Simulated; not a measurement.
# A point defect in Al3GaN4: C interstitial, part 2 of 4

What does a C interstitial cost in Al3GaN4, and how do its neighbours move? It is set in a cell of 32 host atoms, in the charges +3, +2, +1, 0.

DFT PBE, scalar-relativistic, plane waves, PAW.

## (5) Relaxing the defect, charge +1

The start comes from the relaxed geometry of the nearest charge.

File input.yaml:

```yaml
crystal:
  lattice:
    - [-4.4386454926, 4.4386454926, 4.4386454926]
    - [4.4386454926, -4.4386454926, 4.4386454926]
    - [4.4386454926, 4.4386454926, -4.4386454926]
  atoms:
    - { symbol: Al, position: [0.7324715476, 0.7324715476, 0.4848715937] }
    - { symbol: Al, position: [0.2475999539, 0.2475999539, 0.5151284063] }
    - { symbol: Al, position: [0.2524000461, 0.7675284524, 0.0] }
    - { symbol: Al, position: [0.7675284524, 0.2524000461, 0.0] }
    - { symbol: Al, position: [0.75, 0.4959325442, 0.7459325442] }
    - { symbol: Al, position: [0.25, 0.0059359773, 0.7559359773], spin: 0.091 }
    - { symbol: Al, position: [0.25, 0.4940640227, 0.2440640227], spin: 0.091 }
    - { symbol: Al, position: [0.75, 0.0040674558, 0.2540674558] }
    - { symbol: Al, position: [0.4940640227, 0.25, 0.2440640227], spin: 0.091 }
    - { symbol: Al, position: [0.0040674558, 0.75, 0.2540674558] }
    - { symbol: Al, position: [0.0059359773, 0.25, 0.7559359773], spin: 0.091 }
    - { symbol: Al, position: [0.4959325442, 0.75, 0.7459325442] }
    - { symbol: Ga, position: [0.0, 0.5, 0.5] }
    - { symbol: Ga, position: [0.5, 0.0, 0.5] }
    - { symbol: Ga, position: [0.5130050112, 0.5130050112, 0.0], spin: 0.091 }
    - { symbol: Ga, position: [-0.0130050112, -0.0130050112, 0.0], spin: 0.091 }
    - { symbol: "N", position: [0.5026432861, 0.5026432861, 0.7420289064] }
    - { symbol: "N", position: [-0.0283850483, -0.0283850483, 0.7268986316], spin: 0.091 }
    - { symbol: "N", position: [1.0069866775, 0.5010784902, 0.2464132339] }
    - { symbol: "N", position: [0.5010784902, 1.0069866775, 0.2464132339] }
    - { symbol: "N", position: [0.4930133225, 0.7394265564, 0.4940918127] }
    - { symbol: "N", position: [0.9989215098, 0.2453347437, 0.5059081873] }
    - { symbol: "N", position: [-0.0026432861, 0.7393856203, 0.0] }
    - { symbol: "N", position: [0.5283850483, 0.2552836798, 1.0], spin: 0.091 }
    - { symbol: "N", position: [0.7394265564, 0.4930133225, 0.4940918127] }
    - { symbol: "N", position: [0.2453347437, 0.9989215098, 0.5059081873] }
    - { symbol: "N", position: [0.2552836798, 0.5283850483, 1.0], spin: 0.091 }
    - { symbol: "N", position: [0.7393856203, -0.0026432861, 0.0] }
    - { symbol: "N", position: [0.2447163202, 0.2447163202, 0.2731013684], spin: 0.091 }
    - { symbol: "N", position: [0.7606143797, 0.7606143797, 0.2579710936] }
    - { symbol: "N", position: [0.7605734436, 0.2546652563, 0.7535867661] }
    - { symbol: "N", position: [0.2546652563, 0.7605734436, 0.7535867661] }
    - { symbol: C, position: [0.25, 0.25, 0.0], spin: 0.091 }
  host:
    lattice:
      - [4.4386454926, 0.0, 0.0]
      - [0.0, 4.4386454926, 0.0]
      - [0.0, 0.0, 4.4386454926]
    atoms:
      - { symbol: Al, position: [0.5, 0.5, 0.0] }
      - { symbol: Al, position: [0.5, 0.0, 0.5] }
      - { symbol: Al, position: [0.0, 0.5, 0.5] }
      - { symbol: Ga, position: [0.0, 0.0, 0.0] }
      - { symbol: "N", position: [0.7440501726, 0.7440501726, 0.2559498274] }
      - { symbol: "N", position: [0.7440501726, 0.2559498274, 0.7440501726] }
      - { symbol: "N", position: [0.2559498274, 0.7440501726, 0.7440501726] }
      - { symbol: "N", position: [0.2559498274, 0.2559498274, 0.2559498274] }
total_charge: 1
basis:
  ecutwfc: 420
  xc_grid: 2
kpoints:
  mp_grid: { grid: [2, 2, 2], shift: [0.5, 0.5, 0.5] }
hamiltonian:
  xc: pbe
scf:
  occupations: { method: gaussian, width: 0.01 }
output:
  forces: true
  stress: false
  eigenvalues: true
  populations: true
  charged_corrections:
    defect_position: [0.25, 0.25, 0.0]
    epsilon: [[9.1199, 0.0, 0.0], [0.0, 9.1199, 0.0], [0.0, 0.0, 9.1199]]
magnetization:
  spin_polarized: true
relax:
  adjacent_minimum: "off"
  f_tol: 0.025
  max_steps: 45
```

Command:

```
> dft run input.yaml --threads 4 --pin off --max-ram 10240MiB --backend cpu --events-out ev --progress --plain --runs-dir out
```

What it wrote (excerpt; [...] marks lines left out):

```text
Warning: RAYON_NUM_THREADS=4 ignored (pool sized by the plan → 4); use --threads N
[...]
Pseudopotentials: kind: paw
Pseudopotential: Al, paw, valence charge 3, recommended cutoff 420 eV (normal), Al.paw
Pseudopotential: Ga, paw, valence charge 13, recommended cutoff 420 eV (normal), Ga.paw
Pseudopotential: N, paw, valence charge 5, recommended cutoff 420 eV (normal), N.paw
Pseudopotential: C, paw, valence charge 4, recommended cutoff 420 eV (normal), C.paw
[...]
relax step   4: F+E_penalty+E_count = -28012.11006192 eV  Δ(F+E_penalty+E_count) = -1.737e-3 eV  max|allowed force component| = 1.496e-2 eV/Å  Δτ_max = 0.0059 Å  (6 SCF iters, accepted)
SCF converged after 6 iterations
Magnetization: 1.0000 μB (86.0000 up, 85.0000 down)
Absolute magnetization: 1.0387 μB (∫|ρ↑−ρ↓|, with the PAW one-centre terms)
Spin contamination: 0.0037 ħ² per cell (⟨S²⟩ above its minimum at these occupations)
```

## (6) The output, continued: C interstitial, charge +1, atoms relaxed at the host's cell

The log, continued:

```text
Per-site moments (μB) at R_I (Å): [(0.004751229273243902, 0.777718886398369), (0.0047512292732438954, 0.7777188863983677), (0.004751229273243901, 0.7777188863983685), (0.0047512292732439605, 0.7777188863983685), (0.00014595431581244592, 0.7835067949330448), (0.001956610376325651, 0.773532242017855), (0.0019566103763257194, 0.7735322420178551), (0.00014595431581239593, 0.7835067949330454), (0.0019566103763257246, 0.7735322420178551), (0.00014595431581237547, 0.7835067949330454), (0.00195661037632575, 0.773532242017855), (0.00014595431581236552, 0.7835067949330448), (0.0004151171044019993, 0.8100073381683682), (0.00041511710440198646, 0.8100073381683682), (0.0005695532839172221, 0.7929168957879242), (0.0005695532839171383, 0.7929168957879235), (-9.849587833035087e-5, 0.7819025591501352), (0.06315032019747928, 0.7806612210030344), (0.0006117211791646254, 0.7735322420178553), (0.0006117211791646546, 0.7735322420178553), (0.0006117211791647312, 0.7735322420178551), (0.0006117211791647806, 0.7735322420178553), (-9.84958783302132e-5, 0.781902559150136), (0.06315032019747929, 0.7806612210030346), (0.0006117211791647656, 0.7735322420178551), (0.0006117211791647403, 0.7735322420178553), (0.0631503201974794, 0.7806612210030346), (-9.849587833022207e-5, 0.781902559150136), (0.06315032019747946, 0.7806612210030351), (-9.84958783303842e-5, 0.781902559150136), (0.0006117211791646982, 0.773532242017855), (0.0006117211791646583, 0.773532242017855), (0.34139432554173155, 0.8425646953678351)]
Free energy (F): -28012.110062 eV
Harris-Foulkes:  -28012.110062 eV  (|F-HF|=1.90e-9)
Internal energy: -28012.110057 eV  (E = F + TS)
E sigma→0 (E₀):  -28012.110060 eV
Entropy (-TS):   -0.000005 eV (-0.000 meV/atom)
Fermi energy:    10.042903 eV
--- Per-component energies (eV) ---
  E_band       = 108.435117
  E_kinetic    = 2959.278768
  E_local      = -12344.365912  (includes V_loc(G=0)·N_el)
  E_nonlocal   = 2591.566374
  E_hartree    = 5403.383895
  E_xc         = -1771.800008
  E_vxc        = -1874.112030  (∫ρ·V_xc dr)
  E_paw        = -15718.082738  (= ΣΔE_a)
  E_vpaw       = -2030.704927  (= ΣTr[D̂ρ^β])
  E_aug_tail   = 0.001182  (compensation charges beyond the density's cutoff)
  E_ewald      = -9132.091620
  E_smearing   = -0.000005  (= −TS)
  E_closure    = 0.000000  (closes the sum)
  E_deformation_potential = 17.358177  (in the stress; not in F)
  Σ components = -28012.110062   (vs F -28012.110062, Δ=0.00e0)
--- Forces (eV/Å), atoms counted from 1 ---
  atom   1  Al    -0.00038796    -0.00038796    -0.00842045
  atom   2  Al     0.00038796     0.00038796    -0.00842045
  atom   3  Al     0.00038796    -0.00038796     0.00842045
  atom   4  Al    -0.00038796     0.00038796     0.00842045
  atom   5  Al     0.00035099    -0.00000000     0.00000000
  atom   6  Al     0.00994215    -0.00000000    -0.00000000
  atom   7  Al    -0.00994215     0.00000000    -0.00000000
  atom   8  Al    -0.00035099     0.00000000     0.00000000
  atom   9  Al     0.00000000    -0.00994215    -0.00000000
  atom  10  Al     0.00000000    -0.00035099     0.00000000
  atom  11  Al     0.00000000     0.00994215     0.00000000
  atom  12  Al     0.00000000     0.00035099     0.00000000
  atom  13  Ga    -0.00000000     0.00000000     0.00000000
  atom  14  Ga    -0.00000000    -0.00000000     0.00000000
  atom  15  Ga    -0.00000000     0.00000000    -0.01434550
  atom  16  Ga    -0.00000000     0.00000000     0.01434550
  atom  17  N     -0.00288227    -0.00288227     0.00305537
  atom  18  N     -0.01154196    -0.01154196     0.01495887
  atom  19  N      0.00423899    -0.00607714    -0.00412381
  atom  20  N     -0.00607714     0.00423899    -0.00412381
  atom  21  N      0.00423899     0.00607714     0.00412381
  atom  22  N     -0.00607714    -0.00423899     0.00412381
  atom  23  N     -0.00288227     0.00288227    -0.00305537
  atom  24  N     -0.01154196     0.01154196    -0.01495887
  atom  25  N      0.00607714     0.00423899     0.00412381
  atom  26  N     -0.00423899    -0.00607714     0.00412381
  atom  27  N      0.01154196    -0.01154196    -0.01495887
  atom  28  N      0.00288227    -0.00288227    -0.00305537
  atom  29  N      0.01154196     0.01154196     0.01495887
  atom  30  N      0.00288227     0.00288227     0.00305537
  atom  31  N      0.00607714    -0.00423899    -0.00412381
  atom  32  N     -0.00423899     0.00607714    -0.00412381
  atom  33  C      0.00000000     0.00000000     0.00000000
  max |Σ_I F_I| component: 1.30e-17 eV/Å
--- Charged-cell corrections in eV (Makov–Payne, q = +1.000 e, ε = 9.120) ---
  F (periodic)     = -28012.110062  (uncorrected; the corrections below are reported, never added to it)
  E_corr1          = +0.323639  (monopole, q²α_M/2εL)
  F Makov-Payne    = -28011.786423  (F + E_corr1; no measured alignment; for a localised charge, not one spread in a band: unchecked)
  no potential alignment in this run, which stands beside a crystal: run the host's input off dft write-host-input, and read the two finished runs by dft place-levels (neither reads a slab, a wire or a sheet, whose cell leaves a vacuum)
--- Band table (eV; the first three rows and the last of 6) ---
  k-point 0 ↑: bands = ["-7.5355", "-6.8196", "-6.7827", "-6.7827", "-6.1716", "-6.1539", "-6.1539", "-6.1328", "-6.0071", "-6.0071", "-5.9100", "-5.8918", "-5.8803", "-5.8264", "-5.7452", "-5.7452", "-5.3305", "-5.3106", "-5.2178", "-5.2169", "-4.9244", "-4.9244", "-4.9200", "-4.9200", "-4.7269", "-4.7269", "-4.6246", "-4.5329", "-4.4118", "-4.4118", "-4.3609", "-4.2836", "-4.2537", "-4.2537", "-4.2110", "-4.1969", "-1.2778", "1.7210", "1.9967", "1.9967", "2.2606", "2.3668", "2.3668", "2.7693", "2.8533", "2.8533", "2.8709", "2.8984", "3.7873", "3.9025", "4.0441", "4.0441", "4.5294", "4.5294", "4.6250", "4.7565", "5.1011", "5.1011", "5.1412", "5.1551", "5.1767", "5.1865", "5.1865", "5.2377", "5.7872", "5.8062", "5.8062", "6.2122", "6.2311", "6.2512", "6.2512", "6.2641", "6.3462", "6.3706", "6.3706", "6.3753", "7.1452", "7.1452", "7.2216", "7.3005", "7.3048", "7.3339", "7.3339", "7.3646", "8.0326", "10.0176", "10.0176", "10.3589", "12.8207", "13.0557", "13.0557", "13.0962", "13.3325", "13.4039", "13.4430", "13.4430", "13.5394", "13.5966", "13.6048", "13.6048", "14.0724", "14.4331", "14.5455", "14.5455", "15.6118", "15.9300", "16.0961", "16.0961", "16.7710", "17.1910", "17.1910", "17.2025", "17.4027", "17.4095", "17.4095", "17.8921", "18.1134", "18.1701", "18.2255", "18.2255"]
[... 3 lines left out ...]
--- Relaxed structure (4 steps of the walk, 4 accepted, 0 SCFs on fresh bases) ---
  F+E_penalty+E_count = -28012.11006192 eV   max|allowed force component| = 1.496e-2 eV/Å
  atoms:
    - { symbol: Al, position: [0.7376865874721543, 0.7376865874721543, 0.48908939331603635] }
    - { symbol: Al, position: [0.2485971941561179, 0.2485971941561179, 0.5109106066839638] }
    - { symbol: Al, position: [0.2514028058438822, 0.7623134125278459, 0.0] }
    - { symbol: Al, position: [0.7623134125278459, 0.2514028058438822, 0.0] }
    - { symbol: Al, position: [0.7500000000000002, 0.4975965909518406, 0.7475965909518407] }
    - { symbol: Al, position: [0.24999999999999997, -0.003727883758316286, 0.7462721162416837] }
    - { symbol: Al, position: [0.2500000000000001, 0.5037278837583165, 0.25372788375831634] }
    - { symbol: Al, position: [0.7500000000000002, 0.002403409048159416, 0.2524034090481596] }
    - { symbol: Al, position: [0.5037278837583165, 0.2500000000000001, 0.25372788375831634] }
    - { symbol: Al, position: [0.002403409048159416, 0.7500000000000002, 0.2524034090481596] }
    - { symbol: Al, position: [-0.003727883758316286, 0.24999999999999997, 0.7462721162416837] }
    - { symbol: Al, position: [0.4975965909518406, 0.7500000000000002, 0.7475965909518407] }
    - { symbol: Ga, position: [1.295340433221656e-20, 0.5000000000000001, 0.5000000000000001] }
    - { symbol: Ga, position: [0.5000000000000001, 2.84974895308772e-20, 0.5000000000000001] }
    - { symbol: Ga, position: [0.514323494381025, 0.514323494381025, -3.478914306366772e-20] }
    - { symbol: Ga, position: [-0.014323494381025047, -0.014323494381025047, -3.478914306366848e-20] }
    - { symbol: N, position: [0.5016538319666656, 0.5016538319666656, 0.7418087621693857] }
    - { symbol: N, position: [-0.01557444840659572, -0.01557444840659572, 0.7340922856323518] }
    - { symbol: N, position: [1.0025352840399875, 0.5008326392307927, 0.2457119396506698] }
    - { symbol: N, position: [0.5008326392307927, 1.0025352840399875, 0.2457119396506698] }
    - { symbol: N, position: [0.4974647159600125, 0.7431766556106824, 0.4982973551908052] }
    - { symbol: N, position: [0.9991673607692075, 0.24487930041987718, 0.5017026448091949] }
    - { symbol: N, position: [-0.001653831966665631, 0.7401549302027202, 0.0] }
    - { symbol: N, position: [0.5155744484065958, 0.24966673403894746, 1.0000000000000002] }
    - { symbol: N, position: [0.7431766556106824, 0.4974647159600125, 0.4982973551908052] }
    - { symbol: N, position: [0.24487930041987718, 0.9991673607692075, 0.5017026448091949] }
    - { symbol: N, position: [0.24966673403894746, 0.5155744484065958, 1.0000000000000002] }
    - { symbol: N, position: [0.7401549302027202, -0.001653831966665631, 0.0] }
    - { symbol: N, position: [0.2503332659610526, 0.2503332659610526, 0.2659077143676482] }
    - { symbol: N, position: [0.7598450697972802, 0.7598450697972802, 0.2581912378306144] }
    - { symbol: N, position: [0.7568233443893178, 0.25512069958012296, 0.7542880603493303] }
    - { symbol: N, position: [0.25512069958012296, 0.7568233443893178, 0.7542880603493303] }
    - { symbol: C, position: [0.25000000000000006, 0.25000000000000006, -3.478914306366845e-20] }
--- Löwdin populations: 33 sites ---
  site symbol       q [e]    m [muB]
     0     Al      1.8925     0.0147
     1     Al      1.8925     0.0147
     2     Al      1.8925     0.0147
     3     Al      1.8925     0.0147
     4     Al      1.8825     0.0018
     5     Al      1.8877     0.0074
     6     Al      1.8877     0.0074
     7     Al      1.8825     0.0018
     8     Al      1.8877     0.0074
     9     Al      1.8825     0.0018
    10     Al      1.8877     0.0074
    11     Al      1.8825     0.0018
    12     Ga     12.2541     0.0029
    13     Ga     12.2541     0.0029
    14     Ga     12.2506     0.0021
    15     Ga     12.2506     0.0021
    16      N      5.9162     0.0003
    17      N      5.7782     0.0853
    18      N      5.9278     0.0017
    19      N      5.9278     0.0017
    20      N      5.9278     0.0017
    21      N      5.9278     0.0017
    22      N      5.9162     0.0003
    23      N      5.7782     0.0853
    24      N      5.9278     0.0017
    25      N      5.9278     0.0017
    26      N      5.7782     0.0853
    27      N      5.9162     0.0003
    28      N      5.7782     0.0853
    29      N      5.9162     0.0003
    30      N      5.9278     0.0017
    31      N      5.9278     0.0017
    32      C      4.2371     0.4876
  spilling = 0.005281 (of n_electrons = 171.000000)
```

It took 55 s on 4 threads of Arm Neoverse V1, shared host; peak memory 1.2 GiB.

Step by step:

```csv
step,energy from step 1 (eV/cell),largest force component (eV/Å)
1,0.0000,1.2997
2,-0.4147,0.5433
3,-0.4955,0.0680
4,-0.4972,0.0150
```

Step 1 is the start.

The largest move, 0.09 Å, is shared by several atoms, N24 among them.

Total moment 1.00 μB. The largest moments inside atomic spheres (μB): C33 (0.34).

## (7) Charge state +2

The start comes from the relaxed geometry of the nearest charge.

File input.yaml:

```yaml
crystal:
  lattice:
    - [-4.4386454926, 4.4386454926, 4.4386454926]
    - [4.4386454926, -4.4386454926, 4.4386454926]
    - [4.4386454926, 4.4386454926, -4.4386454926]
  atoms:
    - { symbol: Al, position: [0.7376865875, 0.7376865875, 0.4890893933] }
    - { symbol: Al, position: [0.2485971942, 0.2485971942, 0.5109106067] }
    - { symbol: Al, position: [0.2514028058, 0.7623134125, 0.0] }
    - { symbol: Al, position: [0.7623134125, 0.2514028058, 0.0] }
    - { symbol: Al, position: [0.75, 0.497596591, 0.747596591] }
    - { symbol: Al, position: [0.25, -0.0037278838, 0.7462721162] }
    - { symbol: Al, position: [0.25, 0.5037278838, 0.2537278838] }
    - { symbol: Al, position: [0.75, 0.002403409, 0.252403409] }
    - { symbol: Al, position: [0.5037278838, 0.25, 0.2537278838] }
    - { symbol: Al, position: [0.002403409, 0.75, 0.252403409] }
    - { symbol: Al, position: [-0.0037278838, 0.25, 0.7462721162] }
    - { symbol: Al, position: [0.497596591, 0.75, 0.747596591] }
    - { symbol: Ga, position: [0.0, 0.5, 0.5] }
    - { symbol: Ga, position: [0.5, 0.0, 0.5] }
    - { symbol: Ga, position: [0.5143234944, 0.5143234944, 0.0] }
    - { symbol: Ga, position: [-0.0143234944, -0.0143234944, 0.0] }
    - { symbol: "N", position: [0.501653832, 0.501653832, 0.7418087622] }
    - { symbol: "N", position: [-0.0155744484, -0.0155744484, 0.7340922856] }
    - { symbol: "N", position: [1.002535284, 0.5008326392, 0.2457119397] }
    - { symbol: "N", position: [0.5008326392, 1.002535284, 0.2457119397] }
    - { symbol: "N", position: [0.497464716, 0.7431766556, 0.4982973552] }
    - { symbol: "N", position: [0.9991673608, 0.2448793004, 0.5017026448] }
    - { symbol: "N", position: [-0.001653832, 0.7401549302, 0.0] }
    - { symbol: "N", position: [0.5155744484, 0.249666734, 1.0] }
    - { symbol: "N", position: [0.7431766556, 0.497464716, 0.4982973552] }
    - { symbol: "N", position: [0.2448793004, 0.9991673608, 0.5017026448] }
    - { symbol: "N", position: [0.249666734, 0.5155744484, 1.0] }
    - { symbol: "N", position: [0.7401549302, -0.001653832, 0.0] }
    - { symbol: "N", position: [0.250333266, 0.250333266, 0.2659077144] }
    - { symbol: "N", position: [0.7598450698, 0.7598450698, 0.2581912378] }
    - { symbol: "N", position: [0.7568233444, 0.2551206996, 0.7542880603] }
    - { symbol: "N", position: [0.2551206996, 0.7568233444, 0.7542880603] }
    - { symbol: C, position: [0.25, 0.25, 0.0] }
  host:
    lattice:
      - [4.4386454926, 0.0, 0.0]
      - [0.0, 4.4386454926, 0.0]
      - [0.0, 0.0, 4.4386454926]
    atoms:
      - { symbol: Al, position: [0.5, 0.5, 0.0] }
      - { symbol: Al, position: [0.5, 0.0, 0.5] }
      - { symbol: Al, position: [0.0, 0.5, 0.5] }
      - { symbol: Ga, position: [0.0, 0.0, 0.0] }
      - { symbol: "N", position: [0.7440501726, 0.7440501726, 0.2559498274] }
      - { symbol: "N", position: [0.7440501726, 0.2559498274, 0.7440501726] }
      - { symbol: "N", position: [0.2559498274, 0.7440501726, 0.7440501726] }
      - { symbol: "N", position: [0.2559498274, 0.2559498274, 0.2559498274] }
total_charge: 2
basis:
  ecutwfc: 420
  xc_grid: 2
kpoints:
  mp_grid: { grid: [2, 2, 2], shift: [0.5, 0.5, 0.5] }
hamiltonian:
  xc: pbe
scf:
  occupations: { method: gaussian, width: 0.01 }
output:
  forces: true
  stress: false
  eigenvalues: true
  charged_corrections:
    defect_position: [0.25, 0.25, 0.0]
    epsilon: [[9.1199, 0.0, 0.0], [0.0, 9.1199, 0.0], [0.0, 0.0, 9.1199]]
  write_density: true
  write_potential: true
  elf: true
  volumetric_format: npy
relax:
  adjacent_minimum: "off"
  f_tol: 0.025
  max_steps: 45
```

Command:

```
> dft run input.yaml --threads 4 --pin off --max-ram 10240MiB --backend cpu --events-out ev --progress --plain --runs-dir out
```

What it wrote (excerpt; [...] marks lines left out):

```text
Warning: RAYON_NUM_THREADS=4 ignored (pool sized by the plan → 4); use --threads N
[...]
[... 5 set-up lines as earlier in the session ...]
[...]
relax step   3: F+E_penalty+E_count = -28022.43972428 eV  Δ(F+E_penalty+E_count) = -9.858e-2 eV  max|allowed force component| = 8.611e-2 eV/Å  Δτ_max = 0.0442 Å  (6 SCF iters, dr2 threshold 2.80e-5 eV, accepted)
[...]
relax step   4: F+E_penalty+E_count = -28022.44295632 eV  Δ(F+E_penalty+E_count) = -3.232e-3 eV  max|allowed force component| = 2.198e-2 eV/Å  Δτ_max = 0.0072 Å  (6 SCF iters, accepted)
SCF converged after 6 iterations
Free energy (F): -28022.442956 eV
[...]
E sigma→0 (E₀):  -28022.442956 eV
Fermi energy:    9.748792 eV
[...]
```

(Continued in part 3 of 4.)
